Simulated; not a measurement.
# C₆H₁₆F₂HfN₂: one molecule under many settings

Aim: run C₆H₁₆F₂HfN₂ under a spread of inputs, and see what each costs and gives.

The runs use an electronic-structure code, Gaussian basis; the settings change from run to run.

## Step 1: The relaxed structure

The geometry comes from an earlier relaxation with PBE0-D4 in a triple-zeta def2 set; it is a stationary point, not always the lowest conformer. Hf takes a core potential in def2 sets; no spin-orbit term is included.

SMILES `CC(C)[NH][Hf]([F])([F])[NH]C(C)C`, 27 atoms, charge 0, spin multiplicity 1.

Atoms are counted from 1 here; the program's logs count them from 0.

Bond lengths: C1–C2 1.520 Å, C1–H12 1.091 Å, C1–H13 1.096 Å, C1–H14 1.095 Å, C2–C3 1.521 Å, C2–N4 1.456 Å, C2–H15 1.100 Å, C3–H16 1.093 Å, C3–H17 1.093 Å, C3–H18 1.093 Å, N4–Hf5 2.029 Å, N4–H19 1.014 Å, Hf5–F6 1.929 Å, Hf5–F7 1.929 Å, Hf5–N8 2.029 Å, N8–C9 1.456 Å, N8–H20 1.014 Å, C9–C10 1.521 Å and more. Angles: C2–C1–H12 111.0°, C2–C1–H13 110.7°, C2–C1–H14 111.4°, H12–C1–H13 107.3°, H12–C1–H14 107.3°, H13–C1–H14 109.0°, C1–C2–C3 111.1°, C1–C2–N4 109.1°, C1–C2–H15 107.7°, C3–C2–N4 111.5°, C3–C2–H15 108.1°, N4–C2–H15 109.3°, C2–C3–H16 110.2°, C2–C3–H17 111.1°, C2–C3–H18 111.0°, H16–C3–H17 108.6°, H16–C3–H18 108.1°, H17–C3–H18 107.8° and more.

## Step 2: B2PLYP/def2-TZVP

This run has unrestricted orbitals, a grid of angular degree 23, the search for lower states set to off.

The input, in.yaml:

```yaml
crystal:
  periodic: [false, false, false]
  atoms:
    - {symbol: C, position_ang: [0.923750, 2.844199, 1.534390]}
    - {symbol: C, position_ang: [-0.527827, 2.448626, 1.750262]}
    - {symbol: C, position_ang: [-0.843359, 2.308202, 3.231365]}
    - {symbol: N, position_ang: [-0.797176, 1.213019, 1.028994]}
    - {symbol: Hf, position_ang: [0.476944, 0.092894, -0.084914]}
    - {symbol: F, position_ang: [1.215955, 1.126859, -1.535732]}
    - {symbol: F, position_ang: [1.980510, -0.504092, 0.965282]}
    - {symbol: N, position_ang: [-0.593507, -1.484769, -0.780511]}
    - {symbol: C, position_ang: [-0.149606, -2.580858, -1.629600]}
    - {symbol: C, position_ang: [-0.968669, -2.660599, -2.908552]}
    - {symbol: C, position_ang: [1.328792, -2.405488, -1.935813]}
    - {symbol: H, position_ang: [1.153481, 3.783426, 2.040382]}
    - {symbol: H, position_ang: [1.597702, 2.081359, 1.941980]}
    - {symbol: H, position_ang: [1.146019, 2.984299, 0.471425]}
    - {symbol: H, position_ang: [-1.157639, 3.252711, 1.340914]}
    - {symbol: H, position_ang: [-0.210783, 1.538351, 3.681615]}
    - {symbol: H, position_ang: [-0.674948, 3.250160, 3.760348]}
    - {symbol: H, position_ang: [-1.887328, 2.020943, 3.383829]}
    - {symbol: H, position_ang: [-1.755048, 0.911868, 1.170953]}
    - {symbol: H, position_ang: [-1.583385, -1.563489, -0.574792]}
    - {symbol: H, position_ang: [-0.268066, -3.531066, -1.087523]}
    - {symbol: H, position_ang: [-0.655426, -3.508335, -3.523942]}
    - {symbol: H, position_ang: [-0.848925, -1.743814, -3.492264]}
    - {symbol: H, position_ang: [-2.032002, -2.783937, -2.685525]}
    - {symbol: H, position_ang: [1.501287, -1.477367, -2.493619]}
    - {symbol: H, position_ang: [1.702019, -3.226799, -2.549880]}
    - {symbol: H, position_ang: [1.927267, -2.386322, -1.019093]}
basis:
  gaussian: {orbitals: def2-TZVP, final_grid: {core_spheres: 8, valence_spheres: 7, degree: 23}}
magnetization: {spin_polarized: true, initial_magnetization: 0}
hamiltonian: {xc: {name: B2PLYP}}
scf: {lower_state_search: off}
output: {forces: true}
```

Command:

```sh
> dft run in.yaml --threads 11 --pin off --events-out ev --progress --plain --max-ram 120832MiB --backend cuda --devices 0, --max-vram 75GiB
```

Output, shortened:

```text
Functional definition: B2PLYP
  name "B2PLYP"
  cite "Grimme, J. Chem. Phys. 124, 034108 (2006) doi:10.1063/1.2148954"
  cite "Becke, Phys. Rev. A 38, 3098 (1988) doi:10.1103/PhysRevA.38.3098"
  cite "Lee, Yang & Parr, Phys. Rev. B 37, 785 (1988) doi:10.1103/PhysRevB.37.785"
[...]
3162 factors; integrals over basis functions are off by at most 1.2e-3 eV
[...]
mean field -16182.34976756 eV, -594.6903851674 hartree, gradient 3.6e-6 eV, S^2 0.000000; 0 other end points of the search recorded, 0 dependent functions left out
10 core orbitals not correlated: weight in the atoms' cores, before any rotation towards them, 1.000 or more for the frozen orbitals, at most 0.000 for the correlated occupied ones
reference -16182.34999632 eV, -594.6903935739 hartree; 38, 38 occupied and 398, 398 virtual orbitals, 3162 factors
second order -73.51952220 eV of doubles, -0.00000000 eV of singles
[...]
Total energy: -16202.20026731 eV, -595.4198775780 hartree
Atom 0 at     0.923750     2.844199     1.534390 Å, force     0.217663     0.068320    -0.023773 eV/Å
Atom 1 at    -0.527827     2.448626     1.750262 Å, force    -0.110389     0.294613     0.010083 eV/Å
Atom 2 at    -0.843359     2.308202     3.231365 Å, force    -0.043441    -0.021288     0.205962 eV/Å
Atom 3 at    -0.797176     1.213019     1.028994 Å, force    -0.168818    -0.064544     0.006469 eV/Å
[...]
Atom 12 at     1.597702     2.081359     1.941980 Å, force    -0.040661     0.049937    -0.027833 eV/Å
Atom 13 at     1.146019     2.984299     0.471425 Å, force    -0.010088    -0.008130     0.071839 eV/Å
Atom 14 at    -1.157639     3.252711     1.340914 Å, force     0.035497    -0.049478     0.027482 eV/Å
Atom 15 at    -0.210783     1.538351     3.681615 Å, force    -0.039256     0.042496    -0.017831 eV/Å
Atom 16 at    -0.674948     3.250160     3.760348 Å, force    -0.010756    -0.044572    -0.021334 eV/Å
Atom 17 at    -1.887328     2.020943     3.383829 Å, force     0.054047     0.014420    -0.006480 eV/Å
Atom 18 at    -1.755048     0.911868     1.170953 Å, force    -0.066301    -0.017354     0.009693 eV/Å
Atom 19 at    -1.583385    -1.563489    -0.574792 Å, force    -0.067207    -0.008987     0.013895 eV/Å
Atom 20 at    -0.268066    -3.531066    -1.087523 Å, force     0.003635     0.057189    -0.034288 eV/Å
Atom 21 at    -0.655426    -3.508335    -3.523942 Å, force    -0.018548     0.038988     0.026686 eV/Å
Atom 22 at    -0.848925    -1.743814    -3.492264 Å, force    -0.012696    -0.052749     0.027079 eV/Å
Atom 23 at    -2.032002    -2.783937    -2.685525 Å, force     0.054322     0.006643    -0.012948 eV/Å
Atom 24 at     1.501287    -1.477367    -2.493619 Å, force    -0.008064    -0.059866     0.036782 eV/Å
Atom 25 at     1.702019    -3.226799    -2.549880 Å, force    -0.014813     0.035894     0.031187 eV/Å
Atom 26 at     1.927267    -2.386322    -1.019093 Å, force    -0.035614    -0.000708    -0.064044 eV/Å
Dipole moment:    -0.616855    -0.119945     0.110269 e Å
Checks for a lower state left out: starts, cluster_reference, orbital_swaps, neighbouring_geometries, increment
```

Run time: 7 s. Hardware: 1 × H100 with 11 threads of AMD EPYC 7R13, shared host; peak host memory 4.1 GiB.

Largest force 0.324 eV/Å, dipole 3.06 D, ⟨S²⟩ 0.000.

## Step 3: r2SCANh/def2-TZVP

This run has unrestricted orbitals, D3(BJ) with three-body dispersion.

Edit in.yaml of step 2 so:

```diff
@@ -31,6 +31,5 @@
 basis:
-  gaussian: {orbitals: def2-TZVP, final_grid: {core_spheres: 8, valence_spheres: 7, degree: 23}}
+  gaussian: {orbitals: def2-TZVP}
 magnetization: {spin_polarized: true, initial_magnetization: 0}
-hamiltonian: {xc: {name: B2PLYP}}
-scf: {lower_state_search: off}
+hamiltonian: {xc: {name: r2SCANh}, dispersion: d3bjatm}
 output: {forces: true}
```

Launched as before.

Output:

```text
Functional definition: r2SCANh
  name "r2SCANh"
  cite "Bursch, Neugebauer, Ehlert & Grimme, J. Chem. Phys. 156, 134105 (2022) doi:10.1063/5.0086040"
  cite "Furness, Kaplan, Ning, Perdew & Sun, J. Phys. Chem. Lett. 11, 8208 (2020) doi:10.1021/acs.jpclett.0c02405"
  cite "Furness, Kaplan, Ning, Perdew & Sun, J. Phys. Chem. Lett. 11, 9248 (2020) doi:10.1021/acs.jpclett.0c03077"
  parent r2scan
  parameter a = 0.1
  parameter k0 = 0.174
  parameter k1 = 0.065
  parameter a1 = 4.9479
  exchange = (1 - a)*r2scan_x(k0 = k0, k1 = k1, a1 = a1) + a*exact_x
  correlation = r2scan_c
2751 factors; their error is unknown
mean field evaluation 1: about -16176.6821 eV, gradient 8.8e1 eV
mean field evaluation 2: about -16091.6328 eV, gradient 1.6e2 eV
mean field evaluation 4: about -16208.2677 eV, gradient 9.5e0 eV
mean field evaluation 8: about -16208.6633 eV, gradient 4.3e-1 eV
mean field evaluation 16: about -16208.6106 eV, gradient 1.5e-3 eV
mean field -16208.61055314 eV, -595.6554512370 hartree, gradient 4.2e-5 eV, S^2 0.000000; 0 other end points of the search recorded, 0 dependent functions left out
the calculation of the forces begins
reference -16208.61057416 eV, -595.6554520096 hartree; 48, 48 occupied and 398, 398 virtual orbitals, 2751 factors
Total energy: -16208.83327112 eV, -595.6636359719 hartree
Atom 0 at     0.923750     2.844199     1.534390 Å, force     0.099997     0.021951    -0.020690 eV/Å
Atom 1 at    -0.527827     2.448626     1.750262 Å, force    -0.053111     0.127711     0.013062 eV/Å
Atom 2 at    -0.843359     2.308202     3.231365 Å, force    -0.023731    -0.007933     0.110461 eV/Å
Atom 3 at    -0.797176     1.213019     1.028994 Å, force    -0.061689    -0.063199    -0.016728 eV/Å
Atom 4 at     0.476944     0.092894    -0.084914 Å, force     0.087968     0.015981    -0.016786 eV/Å
Atom 5 at     1.215955     1.126859    -1.535732 Å, force     0.015276     0.014018    -0.018067 eV/Å
Atom 6 at     1.980510    -0.504092     0.965282 Å, force     0.024731    -0.005582     0.011834 eV/Å
Atom 7 at    -0.593507    -1.484769    -0.780511 Å, force    -0.071665     0.038542     0.041422 eV/Å
Atom 8 at    -0.149606    -2.580858    -1.629600 Å, force    -0.003163    -0.139193    -0.003621 eV/Å
Atom 9 at    -0.968669    -2.660599    -2.908552 Å, force    -0.060631    -0.008475    -0.095572 eV/Å
Atom 10 at     1.328792    -2.405488    -1.935813 Å, force     0.101864     0.017995    -0.014982 eV/Å
Atom 11 at     1.153481     3.783426     2.040382 Å, force    -0.016490    -0.051869    -0.024964 eV/Å
Atom 12 at     1.597702     2.081359     1.941980 Å, force    -0.036228     0.021768    -0.018380 eV/Å
Atom 13 at     1.146019     2.984299     0.471425 Å, force    -0.014123    -0.015403     0.045478 eV/Å
Atom 14 at    -1.157639     3.252711     1.340914 Å, force     0.014877    -0.020509     0.013308 eV/Å
Atom 15 at    -0.210783     1.538351     3.681615 Å, force    -0.027302     0.036126    -0.029888 eV/Å
Atom 16 at    -0.674948     3.250160     3.760348 Å, force    -0.006334    -0.046591    -0.030153 eV/Å
Atom 17 at    -1.887328     2.020943     3.383829 Å, force     0.055624     0.012700    -0.013306 eV/Å
Atom 18 at    -1.755048     0.911868     1.170953 Å, force     0.001616     0.010084     0.006626 eV/Å
Atom 19 at    -1.583385    -1.563489    -0.574792 Å, force     0.002847    -0.009479    -0.007703 eV/Å
Atom 20 at    -0.268066    -3.531066    -1.087523 Å, force     0.000965     0.023679    -0.015984 eV/Å
Atom 21 at    -0.655426    -3.508335    -3.523942 Å, force    -0.012488     0.043050     0.033636 eV/Å
Atom 22 at    -0.848925    -1.743814    -3.492264 Å, force    -0.000597    -0.041678     0.034854 eV/Å
Atom 23 at    -2.032002    -2.783937    -2.685525 Å, force     0.057335     0.009268    -0.006943 eV/Å
Atom 24 at     1.501287    -1.477367    -2.493619 Å, force    -0.017648    -0.032685     0.028280 eV/Å
Atom 25 at     1.702019    -3.226799    -2.549880 Å, force    -0.024864     0.043427     0.032247 eV/Å
Atom 26 at     1.927267    -2.386322    -1.019093 Å, force    -0.033035     0.006295    -0.037441 eV/Å
Dipole moment:    -0.617920    -0.120154     0.110459 e Å
```

Wall time 3.1 s (1 × H100 with 11 threads of AMD EPYC 7R13, shared host).

Largest force 0.139 eV/Å, dipole 3.07 D, ⟨S²⟩ 0.000.

## Step 4: SPW92/def2-TZVP

Edit in.yaml of step 3 so:

```diff
@@ -32,4 +32,3 @@
   gaussian: {orbitals: def2-TZVP}
-magnetization: {spin_polarized: true, initial_magnetization: 0}
-hamiltonian: {xc: {name: r2SCANh}, dispersion: d3bjatm}
+hamiltonian: {xc: {name: SPW92}}
 output: {forces: true}
```

The command is unchanged.

Output, shortened:

```text
Functional definition: SPW92
  name "SPW92"
  cite "Dirac, Proc. Camb. Phil. Soc. 26, 376 (1930) doi:10.1017/S0305004100016108"
  cite "Slater, Phys. Rev. 81, 385 (1951) doi:10.1103/PhysRev.81.385"
  cite "Perdew & Wang, Phys. Rev. B 45, 13244 (1992) doi:10.1103/PhysRevB.45.13244"
[...]
2751 factors; their error is unknown
[...]
mean field -16093.88439798 eV, -591.4393427990 hartree, gradient 6.1e-6 eV, S^2 0.000000; 0 other end points of the search recorded, 0 dependent functions left out
[...]
reference -16093.88446300 eV, -591.4393451884 hartree; 48, 48 occupied and 398, 398 virtual orbitals, 2751 factors
Total energy: -16093.88446300 eV, -591.4393451884 hartree
Atom 0 at     0.923750     2.844199     1.534390 Å, force    -0.573723    -0.197029     0.048516 eV/Å
Atom 1 at    -0.527827     2.448626     1.750262 Å, force     0.348867    -0.382396     0.197804 eV/Å
[...]
Atom 17 at    -1.887328     2.020943     3.383829 Å, force    -0.293239    -0.083221     0.034797 eV/Å
Atom 18 at    -1.755048     0.911868     1.170953 Å, force    -0.485438    -0.177229     0.071236 eV/Å
Atom 19 at    -1.583385    -1.563489    -0.574792 Å, force    -0.510357    -0.017208     0.106315 eV/Å
Atom 20 at    -0.268066    -3.531066    -1.087523 Å, force    -0.036716    -0.283470     0.166690 eV/Å
Atom 21 at    -0.655426    -3.508335    -3.523942 Å, force     0.100183    -0.242633    -0.165138 eV/Å
Atom 22 at    -0.848925    -1.743814    -3.492264 Å, force     0.060142     0.285127    -0.145120 eV/Å
Atom 23 at    -2.032002    -2.783937    -2.685525 Å, force    -0.297008    -0.031825     0.070266 eV/Å
Atom 24 at     1.501287    -1.477367    -2.493619 Å, force     0.011326     0.317534    -0.162678 eV/Å
Atom 25 at     1.702019    -3.226799    -2.549880 Å, force     0.099471    -0.242708    -0.186135 eV/Å
Atom 26 at     1.927267    -2.386322    -1.019093 Å, force     0.166047     0.031762     0.306220 eV/Å
Dipole moment:    -0.622185    -0.121015     0.111186 e Å
```

Wall time 1.9 s (1 × H100 with 11 threads of AMD EPYC 7R13, shared host).

Largest force 0.683 eV/Å, dipole 3.09 D.

## Step 5: RPBE/def2-mTZVP

Set apart from the defaults: atoms shaken by 0.08 Å, relativity set to scalar.

The input, in.yaml:

```yaml
crystal:
  periodic: [false, false, false]
  atoms:
    - {symbol: C, position_ang: [0.970926, 2.708479, 1.452582]}
    - {symbol: C, position_ang: [-0.410153, 2.469994, 1.820413]}
    - {symbol: C, position_ang: [-0.917478, 2.305724, 3.262172]}
    - {symbol: N, position_ang: [-0.880955, 1.226311, 1.018314]}
    - {symbol: Hf, position_ang: [0.440615, 0.105431, 0.037100]}
    - {symbol: F, position_ang: [1.199714, 1.110189, -1.551246]}
    - {symbol: F, position_ang: [1.859148, -0.335149, 0.995830]}
    - {symbol: N, position_ang: [-0.588868, -1.324332, -0.822382]}
    - {symbol: C, position_ang: [-0.170256, -2.584584, -1.653571]}
    - {symbol: C, position_ang: [-0.977374, -2.711675, -2.953879]}
    - {symbol: C, position_ang: [1.320066, -2.348652, -1.967583]}
    - {symbol: H, position_ang: [1.111570, 3.822732, 2.103919]}
    - {symbol: H, position_ang: [1.616766, 2.155767, 1.895597]}
    - {symbol: H, position_ang: [1.086532, 2.861230, 0.419134]}
    - {symbol: H, position_ang: [-1.128915, 3.272243, 1.381060]}
    - {symbol: H, position_ang: [-0.214410, 1.534575, 3.694600]}
    - {symbol: H, position_ang: [-0.633727, 3.275073, 3.558166]}
    - {symbol: H, position_ang: [-1.908216, 2.027106, 3.322668]}
    - {symbol: H, position_ang: [-1.814643, 0.927022, 1.156311]}
    - {symbol: H, position_ang: [-1.625788, -1.527749, -0.531497]}
    - {symbol: H, position_ang: [-0.180360, -3.491385, -1.040019]}
    - {symbol: H, position_ang: [-0.759807, -3.566761, -3.525096]}
    - {symbol: H, position_ang: [-0.710242, -1.639424, -3.472815]}
    - {symbol: H, position_ang: [-2.047911, -2.697701, -2.684126]}
    - {symbol: H, position_ang: [1.539250, -1.575557, -2.440833]}
    - {symbol: H, position_ang: [1.655054, -3.320521, -2.556689]}
    - {symbol: H, position_ang: [1.834869, -2.289257, -1.052283]}
basis:
  gaussian: {orbitals: def2-mTZVP}
hamiltonian: {xc: {name: RPBE}, pseudopotentials: {relativity: scalar}}
output: {forces: true}
```

Same command.

Output, shortened:

```text
Functional definition: RPBE
  name "RPBE"
  cite "Hammer, Hansen & Nørskov, Phys. Rev. B 59, 7413 (1999) doi:10.1103/PhysRevB.59.7413"
  cite "Perdew, Burke & Ernzerhof, Phys. Rev. Lett. 77, 3865 (1996) doi:10.1103/PhysRevLett.77.3865"
[...]
2698 factors; their error is unknown
[...]
mean field -16220.51615815 eV, -596.0929741512 hartree, gradient 2.2e-5 eV, S^2 0.000000; 0 other end points of the search recorded, 0 dependent functions left out
[...]
reference -16220.51623074 eV, -596.0929768188 hartree; 48, 48 occupied and 226, 226 virtual orbitals, 2698 factors
Total energy: -16220.51623074 eV, -596.0929768188 hartree
Relativity: scalar
Atom 0 at     0.970926     2.708479     1.452582 Å, force    -2.963053     7.864037     1.535601 eV/Å
Atom 1 at    -0.410153     2.469994     1.820413 Å, force    -6.149051    -1.925934    -2.292433 eV/Å
[...]
Atom 17 at    -1.908216     2.027106     3.322668 Å, force    -2.328906    -0.353225     0.205915 eV/Å
Atom 18 at    -1.814643     0.927022     1.156311 Å, force    -1.583994     0.003870     0.444601 eV/Å
Atom 19 at    -1.625788    -1.527749    -0.531497 Å, force     1.912833     0.734202    -0.445400 eV/Å
Atom 20 at    -0.180360    -3.491385    -1.040019 Å, force    -0.498108    -0.161388     0.294259 eV/Å
Atom 21 at    -0.759807    -3.566761    -3.525096 Å, force     0.560290    -1.188784    -1.060755 eV/Å
Atom 22 at    -0.710242    -1.639424    -3.472815 Å, force    -0.899556    -2.610778     0.428160 eV/Å
Atom 23 at    -2.047911    -2.697701    -2.684126 Å, force    -0.041079    -0.035361    -0.366043 eV/Å
Atom 24 at     1.539250    -1.575557    -2.440833 Å, force     1.562874     7.112390    -4.913925 eV/Å
Atom 25 at     1.655054    -3.320521    -2.556689 Å, force    -0.069368     1.809764     1.015539 eV/Å
Atom 26 at     1.834869    -2.289257    -1.052283 Å, force     1.181286    -0.404021     1.532361 eV/Å
Dipole moment:    -0.529884    -0.266605     0.450719 e Å
```

Wall time 1.9 s (1 × H100 with 11 threads of AMD EPYC 7R13, shared host).

Largest force 9.754 eV/Å, dipole 3.58 D.

## Step 6: r2SCAN50/def2-TZVPP

Set apart from the defaults: atoms shaken by 0.08 Å, a grid of angular degree 11.

The input, in.yaml:

```yaml
crystal:
  periodic: [false, false, false]
  atoms:
    - {symbol: C, position_ang: [0.933728, 2.918238, 1.382581]}
    - {symbol: C, position_ang: [-0.508194, 2.464770, 1.858678]}
    - {symbol: C, position_ang: [-0.856928, 2.339004, 3.185837]}
    - {symbol: N, position_ang: [-0.737948, 1.233256, 0.965866]}
    - {symbol: Hf, position_ang: [0.476525, 0.084099, -0.173464]}
    - {symbol: F, position_ang: [1.066815, 1.196591, -1.524673]}
    - {symbol: F, position_ang: [1.944968, -0.436109, 1.054886]}
    - {symbol: N, position_ang: [-0.567438, -1.486424, -0.743477]}
    - {symbol: C, position_ang: [-0.156481, -2.676333, -1.615687]}
    - {symbol: C, position_ang: [-0.947551, -2.631771, -3.036538]}
    - {symbol: C, position_ang: [1.457788, -2.274374, -1.914642]}
    - {symbol: H, position_ang: [1.258880, 3.824398, 2.144549]}
    - {symbol: H, position_ang: [1.498112, 2.003148, 1.992273]}
    - {symbol: H, position_ang: [1.281220, 3.015315, 0.515915]}
    - {symbol: H, position_ang: [-1.169775, 3.445747, 1.285548]}
    - {symbol: H, position_ang: [-0.179903, 1.565119, 3.659262]}
    - {symbol: H, position_ang: [-0.691410, 3.157621, 3.563110]}
    - {symbol: H, position_ang: [-1.811405, 2.106530, 3.457538]}
    - {symbol: H, position_ang: [-1.747858, 0.828798, 1.247250]}
    - {symbol: H, position_ang: [-1.620004, -1.455324, -0.567990]}
    - {symbol: H, position_ang: [-0.231381, -3.457726, -1.242595]}
    - {symbol: H, position_ang: [-0.743640, -3.718210, -3.546044]}
    - {symbol: H, position_ang: [-0.778564, -1.780548, -3.417108]}
    - {symbol: H, position_ang: [-2.018592, -2.871800, -2.635269]}
    - {symbol: H, position_ang: [1.265549, -1.636696, -2.341537]}
    - {symbol: H, position_ang: [1.876967, -3.326031, -2.561568]}
    - {symbol: H, position_ang: [1.818640, -2.370536, -1.139755]}
basis:
  gaussian: {orbitals: def2-TZVPP, final_grid: {core_spheres: 5, valence_spheres: 4, degree: 11}}
hamiltonian: {xc: {name: r2SCAN50}}
```

Same command.

Output, shortened:

```text
Functional definition: r2SCAN50
  name "r2SCAN50"
  cite "Bursch, Neugebauer, Ehlert & Grimme, J. Chem. Phys. 156, 134105 (2022) doi:10.1063/5.0086040"
  cite "Furness, Kaplan, Ning, Perdew & Sun, J. Phys. Chem. Lett. 11, 8208 (2020) doi:10.1021/acs.jpclett.0c02405"
  cite "Furness, Kaplan, Ning, Perdew & Sun, J. Phys. Chem. Lett. 11, 9248 (2020) doi:10.1021/acs.jpclett.0c03077"
  parent r2scan
[...]
3409 factors; their error is unknown
[...]
mean field -16192.29628611 eV, -595.0559129818 hartree, gradient 3.5e-5 eV, S^2 0.000000; 0 other end points of the search recorded, 0 dependent functions left out
reference -16192.29629207 eV, -595.0559132010 hartree; 48, 48 occupied and 542, 542 virtual orbitals, 3409 factors
Total energy: -16192.29629207 eV, -595.0559132010 hartree
```

It took 1.9 s on 1 × H100 with 11 threads of AMD EPYC 7R13, shared host.

[end of part 1 of 2]
